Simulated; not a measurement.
# YSi2Pd2: relaxation and properties, part 2 of 3

Aim: for YSi2Pd2, find the equilibrium cell and see whether it has a gap, which orbitals make up the states near it and how charge is shared.

DFT PBEsol, scalar-relativistic, plane waves, PAW.

### 4 Relaxing cell and atoms

The COD entry's cell or inner coordinates are ideal or old and differ from later refinements, so a difference from it is no clean test against experiment.

Contents of input.yaml:

```yaml
crystal:
  lattice:
    - [-2.0619468744, 2.0619468744, 4.8986134464]
    - [2.0619468744, -2.0619468744, 4.8986134464]
    - [2.0619468744, 2.0619468744, -4.8986134464]
  atoms:
    - { symbol: "Y", position: [0.0, 0.0, 0.0] }
    - { symbol: Si, position: [0.3817060998, 0.3817060998, 0.0] }
    - { symbol: Si, position: [0.6182939002, 0.6182939002, 0.0] }
    - { symbol: Pd, position: [0.75, 0.25, 0.5] }
    - { symbol: Pd, position: [0.25, 0.75, 0.5] }
basis:
  ecutwfc: 420
kpoints:
  mp_grid: { grid: [12, 12, 12] }
hamiltonian:
  xc: pbesol
scf:
  occupations: { method: gaussian, width: 0.1 }
output:
  forces: true
  stress: true
  eigenvalues: true
relax:
  adjacent_minimum: "off"
  f_tol: 0.005
  max_steps: 80
  cell: { stress_tol: 0.05 }
```

The run is started by

```console
> dft run input.yaml --threads 1 --pin off --max-ram 2560MiB --backend cpu --events-out ev --progress --plain --runs-dir out
```

Log:

```text
Warning: RAYON_NUM_THREADS=1 ignored (pool sized by the plan → 1); use --threads N
Engine: dft, aarch64-unknown-linux-gnu
Pseudopotentials: kind: paw
Pseudopotential: Y, paw, valence charge 11, recommended cutoff 420 eV (normal), Y.paw
Pseudopotential: Si, paw, valence charge 4, recommended cutoff 420 eV (normal), Si.paw
Pseudopotential: Pd, paw, valence charge 18, recommended cutoff 420 eV (normal), Pd.paw
Functional definition: PBEsol
  exchange = pbesol_x
  correlation = pbesol_c
Crystal: 5 atoms, lattice volume = 83.308 Å³
Basis set: ecut = 420 eV, 1661 PW (Γ), exchange–correlation on 80×80×80 points (8 copies of the dense FFT grid, shifted against one another)
Bands: 33, of which v1, the nominal top of the filled ones, is band 28 counted from 1 (27 counted from 0)
Symmetry: 16 space group operations
Space group: I4/mmm (ITA 139), of the structure as read, at distance tolerance 4.4e-5 Å
k-points: 163 of 1728
Non-local potential: Y, projectors of the file, l = 0: 3, l = 1: 2, l = 2: 2, l = 3: 1
Non-local potential: Si, projectors of the file, l = 0: 2, l = 1: 2, l = 2: 2
Non-local potential: Pd, projectors of the file, l = 0: 2, l = 1: 2, l = 2: 2, l = 3: 1
PAW form: soft (Blöchl's): semilocal exchange-correlation on the pseudo side does not see the compensation charge
PAW frozen core: Y, regenerated for the run's functional, and the local potential with it (the file was generated under x = pbe(κ = 0.804, μ = 0.2195149727645171), c = pbe(β = 0.06672455060314922))
PAW frozen core: Si, regenerated for the run's functional, and the local potential with it (the file was generated under x = pbe(κ = 0.804, μ = 0.2195149727645171), c = pbe(β = 0.06672455060314922))
PAW frozen core: Pd, regenerated for the run's functional, and the local potential with it (the file was generated under x = pbe(κ = 0.804, μ = 0.2195149727645171), c = pbe(β = 0.06672455060314922))
PAW one-centre angular grid: Y, 590 points (default); XC on 64 Gauss nodes
PAW one-centre angular grid: Si, 110 points (default); XC on 64 Gauss nodes
PAW one-centre angular grid: Pd, 590 points (default); XC on 64 Gauss nodes
Initial density: superposition of atomic densities (neutral atoms: chi_scale 0, normalization atom), corrected by the library's trained network
Initial wavefunctions: pseudopotential atomic-orbital guess
Functional: x = pbesol(κ = 0.804, μ = 0.12345679012345678), c = pbesol(β = 0.046)
SCF iter   1: F=—  HF=-18856.466143 eV  |F-HF|=—  |Δ(HF+E_count)|=         —  Δρ=5.48e-3  dr2=2.51e-2  ethr=1.77e-3  ⟨swp⟩=5.4  Hψ=21513  notcnv=0
preconditioner: auto → Kerker (q_TF=auto, 2.546 Å⁻¹)  [metal: Δε(μ)=0.029 eV  Ē_g=9.838 eV  σ=0.100 eV  W_gap=0.16  n_scr=30 (ndim 8)  ℏωp=24.7 eV  f_vac=0.000  D(μ)=2.08/eV (n_scr^D=10)]
SCF iter   2: F=—  HF=-18856.461868 eV  |F-HF|=—  |Δ(HF+E_count)|=   4.28e-3  Δρ=1.85e-3  dr2=2.91e-3  ethr=4.56e-5  ⟨swp⟩=2.3  Hψ=9669  notcnv=0
SCF iter   3: F=—  HF=-18856.461484 eV  |F-HF|=—  |Δ(HF+E_count)|=   3.84e-4  Δρ=1.07e-3  dr2=1.05e-3  ethr=5.29e-6  ⟨swp⟩=1.0  Hψ=5295  notcnv=0
SCF iter   4: F=—  HF=-18856.461235 eV  |F-HF|=—  |Δ(HF+E_count)|=   2.49e-4  Δρ=1.47e-4  dr2=2.00e-5  ethr=1.90e-6  ⟨swp⟩=2.0  Hψ=7767  notcnv=0
SCF iter   5: F=—  HF=-18856.461231 eV  |F-HF|=—  |Δ(HF+E_count)|=   3.86e-6  Δρ=3.54e-5  dr2=2.35e-6  ethr=3.64e-8  ⟨swp⟩=2.1  Hψ=7800  notcnv=0
SCF iter   6: F=-18856.461231 eV  HF=-18856.461231 eV  |F-HF|=5.35e-8  |Δ(HF+E_count)|=   3.55e-7  Δρ=9.45e-6  dr2=9.18e-8  ethr=1.82e-10  ⟨swp⟩=5.8  Hψ=22937  notcnv=0
SCF 1 converged in 6 iterations: F = -18856.461231 eV  dr2 = 9.18e-8
relax step   1: F+E_penalty+E_count = -18856.46123052 eV  Δ(F+E_penalty+E_count) = +0.000e0 eV  max|allowed force component| = 5.750e-2 eV/Å  Δτ_max = 0.0000 Å  P = +0.030 GPa  Ω = 83.308 Å³  (6 SCF iters, dr2 threshold 1.00e-7 eV, accepted)
Crystal: 5 atoms, lattice volume = 83.142 Å³
Basis set: ecut = 420 eV, 1653 PW (Γ), exchange–correlation on 80×80×80 points (8 copies of the dense FFT grid, shifted against one another)
Initial density: handed on by an earlier stage of this run
Initial wavefunctions: those handed on with the density
iter 1 solved again at ethr=5.87e-6 eV; its pass at ethr=3.10e-3 eV (dr2=3.23e-3 eV) is discarded
SCF iter   1: F=—  HF=-18856.465884 eV  |F-HF|=—  |Δ(HF+E_count)|=         —  Δρ=1.50e-3  dr2=2.82e-3  ethr=5.87e-6  ⟨swp⟩=2.0  Hψ=28389  notcnv=0
preconditioner: auto → Kerker (q_TF=auto, 2.547 Å⁻¹)  [metal: Δε(μ)=0.009 eV  Ē_g=9.857 eV  σ=0.100 eV  W_gap=0.05  n_scr=32 (ndim 8)  ℏωp=24.8 eV  f_vac=0.000  D(μ)=2.18/eV (n_scr^D=14)]
SCF iter   2: F=—  HF=-18856.465476 eV  |F-HF|=—  |Δ(HF+E_count)|=   4.09e-4  Δρ=7.42e-4  dr2=5.28e-4  ethr=5.13e-6  ⟨swp⟩=1.9  Hψ=6244  notcnv=0
SCF iter   3: F=—  HF=-18856.465363 eV  |F-HF|=—  |Δ(HF+E_count)|=   1.12e-4  Δρ=3.10e-4  dr2=1.87e-4  ethr=9.61e-7  ⟨swp⟩=2.3  Hψ=9409  notcnv=0
SCF iter   4: F=—  HF=-18856.465319 eV  |F-HF|=—  |Δ(HF+E_count)|=   4.44e-5  Δρ=8.71e-5  dr2=5.83e-6  ethr=3.39e-7  ⟨swp⟩=2.4  Hψ=7034  notcnv=0
SCF iter   5: F=-18856.465317 eV  HF=-18856.465317 eV  |F-HF|=1.13e-7  |Δ(HF+E_count)|=   1.52e-6  Δρ=1.76e-5  dr2=2.78e-7  ethr=9.09e-10  ⟨swp⟩=4.0  Hψ=23174  notcnv=0
SCF 2 converged in 5 iterations: F = -18856.465317 eV  dr2 = 2.78e-7
relax step   2: F+E_penalty+E_count = -18856.46531733 eV  Δ(F+E_penalty+E_count) = -4.087e-3 eV  max|allowed force component| = 4.831e-2 eV/Å  Δτ_max = 0.0080 Å  P = +0.123 GPa  Ω = 83.142 Å³  energy of the carried Pulay correction = +3.543e-5 eV  (5 SCF iters, dr2 threshold 5.00e-7 eV, accepted)
Crystal: 5 atoms, lattice volume = 83.210 Å³
iter 1 solved again at ethr=2.16e-7 eV; its pass at ethr=3.10e-3 eV (dr2=1.19e-4 eV) is discarded
SCF iter   1: F=—  HF=-18856.465637 eV  |F-HF|=—  |Δ(HF+E_count)|=         —  Δρ=3.72e-4  dr2=6.63e-5  ethr=2.16e-7  ⟨swp⟩=2.2  Hψ=24540  notcnv=0
preconditioner: auto → Kerker (q_TF=auto, 2.546 Å⁻¹)  [metal: Δε(μ)=0.012 eV  Ē_g=9.859 eV  σ=0.100 eV  W_gap=0.07  n_scr=32 (ndim 8)  ℏωp=24.8 eV  f_vac=0.000  D(μ)=2.22/eV (n_scr^D=14)]
SCF iter   2: F=—  HF=-18856.465620 eV  |F-HF|=—  |Δ(HF+E_count)|=   1.72e-5  Δρ=2.07e-4  dr2=2.38e-5  ethr=1.20e-7  ⟨swp⟩=2.4  Hψ=7414  notcnv=0
SCF iter   3: F=—  HF=-18856.465615 eV  |F-HF|=—  |Δ(HF+E_count)|=   4.36e-6  Δρ=8.11e-5  dr2=5.42e-6  ethr=4.33e-8  ⟨swp⟩=2.8  Hψ=8951  notcnv=0
SCF iter   4: F=—  HF=-18856.465614 eV  |F-HF|=—  |Δ(HF+E_count)|=   1.36e-6  Δρ=1.66e-5  dr2=3.00e-7  ethr=9.85e-9  ⟨swp⟩=2.0  Hψ=7578  notcnv=0
SCF iter   5: F=-18856.465614 eV  HF=-18856.465614 eV  |F-HF|=3.95e-9  |Δ(HF+E_count)|=   5.91e-8  Δρ=2.90e-6  dr2=9.10e-9  ethr=2.65e-10  ⟨swp⟩=4.1  Hψ=17541  notcnv=0
SCF 3 converged in 5 iterations: F = -18856.465614 eV  dr2 = 9.10e-9
relax step   3: F+E_penalty+E_count = -18856.46561380 eV  Δ(F+E_penalty+E_count) = -2.965e-4 eV  max|allowed force component| = 1.253e-2 eV/Å  Δτ_max = 0.0035 Å  P = -0.080 GPa  Ω = 83.210 Å³  energy of the carried Pulay correction = +2.081e-5 eV  (5 SCF iters, dr2 threshold 1.46e-7 eV, accepted)
iter 1 solved again at ethr=3.23e-7 eV; its pass at ethr=3.10e-3 eV (dr2=1.78e-4 eV) is discarded
SCF iter   1: F=—  HF=-18856.465690 eV  |F-HF|=—  |Δ(HF+E_count)|=         —  Δρ=2.94e-4  dr2=1.86e-4  ethr=3.23e-7  ⟨swp⟩=2.4  Hψ=24529  notcnv=0
preconditioner: auto → Kerker (q_TF=auto, 2.547 Å⁻¹)  [metal: Δε(μ)=0.012 eV  Ē_g=9.860 eV  σ=0.100 eV  W_gap=0.07  n_scr=32 (ndim 8)  ℏωp=24.8 eV  f_vac=0.000  D(μ)=2.24/eV (n_scr^D=14)]
SCF iter   2: F=—  HF=-18856.465669 eV  |F-HF|=—  |Δ(HF+E_count)|=   2.11e-5  Δρ=1.27e-4  dr2=2.08e-5  ethr=3.23e-7  ⟨swp⟩=2.0  Hψ=7175  notcnv=0
SCF iter   3: F=—  HF=-18856.465654 eV  |F-HF|=—  |Δ(HF+E_count)|=   1.50e-5  Δρ=5.54e-5  dr2=1.01e-5  ethr=3.78e-8  ⟨swp⟩=2.6  Hψ=9707  notcnv=0
SCF iter   4: F=—  HF=-18856.465651 eV  |F-HF|=—  |Δ(HF+E_count)|=   2.42e-6  Δρ=1.53e-5  dr2=2.11e-7  ethr=1.84e-8  ⟨swp⟩=2.0  Hψ=7657  notcnv=0
SCF iter   5: F=—  HF=-18856.465651 eV  |F-HF|=—  |Δ(HF+E_count)|=   5.41e-8  Δρ=5.02e-6  dr2=2.40e-8  ethr=4.20e-11  ⟨swp⟩=5.3  Hψ=20375  notcnv=0
SCF iter   6: F=-18856.465651 eV  HF=-18856.465651 eV  |F-HF|=4.73e-10  |Δ(HF+E_count)|=   4.19e-9  Δρ=8.70e-7  dr2=7.40e-10  ethr=4.20e-11  ⟨swp⟩=4.0  Hψ=16811  notcnv=0
SCF 4 converged in 6 iterations: F = -18856.465651 eV  dr2 = 7.40e-10
relax step   4: F+E_penalty+E_count = -18856.46565114 eV  Δ(F+E_penalty+E_count) = -3.734e-5 eV  max|allowed force component| = 1.338e-3 eV/Å  Δτ_max = 0.0010 Å  P = +0.023 GPa  Ω = 83.142 Å³  energy of the carried Pulay correction = +3.534e-5 eV  (6 SCF iters, dr2 threshold 2.31e-8 eV, accepted)
Initial wavefunctions: pseudopotential atomic-orbital guess (no wavefunctions were taken with the density)
iter 1 solved again at ethr=5.91e-8 eV; its pass at ethr=3.10e-3 eV (dr2=3.25e-5 eV) is discarded
SCF iter   1: F=—  HF=-18856.465626 eV  |F-HF|=—  |Δ(HF+E_count)|=         —  Δρ=7.91e-5  dr2=1.35e-7  ethr=5.91e-8  ⟨swp⟩=3.1  Hψ=35401  notcnv=0
preconditioner: auto → Kerker (q_TF=auto, 2.547 Å⁻¹)  [metal: Δε(μ)=0.012 eV  Ē_g=9.862 eV  σ=0.100 eV  W_gap=0.07  n_scr=32 (ndim 8)  ℏωp=24.8 eV  f_vac=0.000  D(μ)=2.23/eV (n_scr^D=14)]
SCF iter   2: F=—  HF=-18856.465622 eV  |F-HF|=—  |Δ(HF+E_count)|=   4.03e-6  Δρ=4.01e-5  dr2=3.41e-8  ethr=2.45e-10  ⟨swp⟩=2.3  Hψ=8710  notcnv=0
SCF iter   3: F=—  HF=-18856.465622 eV  |F-HF|=—  |Δ(HF+E_count)|=   4.82e-7  Δρ=2.09e-6  dr2=2.56e-9  ethr=6.20e-11  ⟨swp⟩=2.3  Hψ=8366  notcnv=0
SCF iter   4: F=—  HF=-18856.465622 eV  |F-HF|=—  |Δ(HF+E_count)|=  2.55e-11  Δρ=5.03e-7  dr2=7.65e-11  ethr=4.65e-12  ⟨swp⟩=2.0  Hψ=7440  notcnv=0
SCF iter   5: F=-18856.465622 eV  HF=-18856.465622 eV  |F-HF|=7.28e-12  |Δ(HF+E_count)|=  4.37e-11  Δρ=7.96e-8  dr2=1.01e-11  ethr=1.00e-12  ⟨swp⟩=4.2  Hψ=17686  notcnv=0
SCF 5 converged in 5 iterations: F = -18856.465622 eV  dr2 = 1.01e-11
relax step   5: F+E_penalty+E_count = -18856.46562223 eV  Δ(F+E_penalty+E_count) = +2.892e-5 eV  max|allowed force component| = 1.447e-3 eV/Å  Δτ_max = 0.0000 Å  P = +0.023 GPa  Ω = 83.142 Å³  stress off target by 2.66e-2 GPa  SCF on the basis re-selected at this cell (its energy is not comparable with the rows above)  (5 SCF iters)
basis re-selected at this cell: Δ(F+E_penalty+E_count) = +2.892e-5 eV, ΔP = +0.000 GPa vs the last step (what re-selecting the basis moved, of the pressure what is left beyond the Pulay correction that the steps carried, after the strain that the cell walked since its last selection, with what the two solves' SCF thresholds leave and, on support functions, any second-order correction that the steps lacked; it is no measure of the basis error at this ecutwfc). This SCF's stress stands 2.66e-2 GPa from its target on what of the cell is left free (relax.cell.stress_tol is 5.00e-2 GPa) and its largest allowed force component is 1.45e-3 eV/Å (relax.f_tol is 5.00e-3 eV/Å): within both
SCF converged after 5 iterations
Free energy (F): -18856.465622 eV
Harris-Foulkes:  -18856.465622 eV  (|F-HF|=7.28e-12)
Internal energy: -18856.454451 eV  (E = F + TS)
E sigma→0 (E₀):  -18856.460037 eV
Entropy (-TS):   -0.011171 eV (-2.234 meV/atom)
Fermi energy:    14.602811 eV
--- Per-component energies (eV) ---
  E_band       = -494.437847
  E_kinetic    = 1420.684769
  E_local      = -5960.413193  (includes V_loc(G=0)·N_el)
  E_nonlocal   = 537.306185
  E_hartree    = 2474.117783
  E_xc         = -622.457402
  E_vxc        = -722.194996  (∫ρ·V_xc dr)
  E_paw        = -11140.246270  (= ΣΔE_a)
  E_vpaw       = -718.056686  (= ΣTr[D̂ρ^β])
  E_aug_tail   = 0.000393  (compensation charges beyond the density's cutoff)
  E_ewald      = -5566.263659
  E_core_change = 0.816942  (= ΣΔE_core)
  E_smearing   = -0.011171  (= −TS)
  E_closure    = -0.000000  (closes the sum)
  Σ components = -18856.465622   (vs F -18856.465622, Δ=0.00e0)
--- Forces (eV/Å), atoms counted from 1 ---
  atom   1  Y     -0.00000000    -0.00000000    -0.00000000
  atom   2  Si     0.00000000    -0.00000000     0.00144662
  atom   3  Si     0.00000000    -0.00000000    -0.00144662
  atom   4  Pd    -0.00000000     0.00000000     0.00000000
  atom   5  Pd    -0.00000000    -0.00000000     0.00000000
  max |Σ_I F_I| component: 6.25e-17 eV/Å
--- Stress (GPa, compression-positive) ---
        0.026553       0.000000       0.000000
        0.000000       0.026553       0.000000
        0.000000       0.000000       0.015800
  P = ⅓ Tr σ = 0.0230 GPa (0.230 kbar)
--- Band table (eV; the first three rows and the last of 163) ---
  k-point 0: bands = ["-70.4811", "-70.4627", "-36.2937", "-36.2937", "-36.2433", "-36.2180", "-36.1765", "-36.1765", "-27.6864", "-7.7748", "-7.6954", "-7.6954", "3.7469", "6.8272", "8.1891", "9.4590", "9.4590", "9.4640", "11.2970", "11.2970", "11.3207", "11.6091", "12.0917", "12.2180", "13.2771", "13.4872", "13.4872", "14.1337", "16.1145", "16.1145", "17.2464", "18.3773", "18.5142"]
  k-point 1: bands = ["-70.4805", "-70.4633", "-36.2947", "-36.2852", "-36.2424", "-36.2189", "-36.1854", "-36.1758", "-27.6858", "-7.7736", "-7.7032", "-7.7011", "3.8632", "6.8660", "8.3026", "9.2884", "9.5336", "9.6027", "10.7992", "11.2644", "11.5435", "11.8252", "12.0657", "12.1189", "12.5624", "13.5057", "13.9148", "13.9617", "15.3443", "16.4774", "17.6673", "18.4884", "19.2314"]
  k-point 2: bands = ["-70.4788", "-70.4650", "-36.2973", "-36.2618", "-36.2400", "-36.2211", "-36.2096", "-36.1737", "-27.6842", "-7.7704", "-7.7232", "-7.7165", "4.1799", "6.9690", "8.5552", "9.0837", "9.7475", "9.8253", "10.4090", "10.9501", "11.4332", "11.8263", "11.8691", "11.9260", "12.1996", "13.5295", "13.6475", "14.1481", "14.5873", "17.2962", "17.9242", "18.4835", "18.6500"]
  k-point 162: bands = ["-70.4811", "-70.4627", "-36.2937", "-36.2937", "-36.2435", "-36.2180", "-36.1765", "-36.1765", "-27.6856", "-7.7908", "-7.6938", "-7.6938", "4.7449", "5.3797", "8.3913", "9.4381", "9.4381", "9.4965", "10.2684", "10.9411", "11.0773", "11.0773", "12.2243", "13.2770", "13.5669", "13.5669", "14.5096", "15.3878", "16.9547", "17.7756", "17.7756", "18.1124", "18.6439"]
--- Relaxed structure (4 steps of the walk, 4 accepted, 1 SCFs on fresh bases) ---
  F+E_penalty+E_count = -18856.46562223 eV   max|allowed force component| = 1.447e-3 eV/Å   (the final SCF, on the basis selected at the relaxed cell)
  cell:  # Å, volume = 83.1423 Å³
    - [-2.0490695989066903, 2.0490695989066903, 4.950493476435441]
    - [2.0490695989066903, -2.0490695989066903, 4.950493476435441]
    - [2.0490695989066903, 2.0490695989066903, -4.950493476435441]
  atoms:
    - { symbol: Y, position: [6.197194606548108e-20, 6.197194606548118e-20, 7.895512131410109e-35] }
    - { symbol: Si, position: [0.3829911676068402, 0.3829911676068402, -4.390036739748124e-34] }
    - { symbol: Si, position: [0.6170088323931597, 0.6170088323931597, -5.061478017566303e-34] }
    - { symbol: Pd, position: [0.75, 0.25000000000000006, 0.5] }
    - { symbol: Pd, position: [0.25000000000000006, 0.75, 0.5] }
```

It took 2 min on 1 thread of Arm Neoverse V2, shared host; peak memory 0.63 GiB.

The steps of the relaxation:

```
step  E - E(step 1) (eV/cell)  largest force component (eV/Å)  pressure (GPa)  volume (Å³)
   1                   0.0000                          0.0575            0.03        83.31
   2                  -0.0041                          0.0483            0.12        83.14
   3                  -0.0044                          0.0125           -0.08        83.21
   4                  -0.0044                          0.0013            0.02        83.14
   5                  -0.0044                          0.0014            0.02        83.14
```

Step 1 is the start. Step 5 repeats the geometry before it on a plane-wave basis chosen anew for that cell, so its energy need not be comparable with the rows above.

Lengths and angles in the start's conventional setting:

|  | before | after | change |
| --- | --- | --- | --- |
| a (Å) | 4.124 | 4.098 | -0.6 % |
| b (Å) | 4.124 | 4.098 | -0.6 % |
| c (Å) | 9.797 | 9.901 | +1.1 % |
| volume (Å³/atom) | 16.66 | 16.63 | -0.2 % |
| shortest distance (Å) | 2.318 | 2.317 | 0.0 % |
| space group (0.01 Å) | I4/mmm | I4/mmm | same |

The run keeps the 16 symmetry operations of the start, so it could not have lowered the symmetry.

(Part 2 of 3 ends here.)
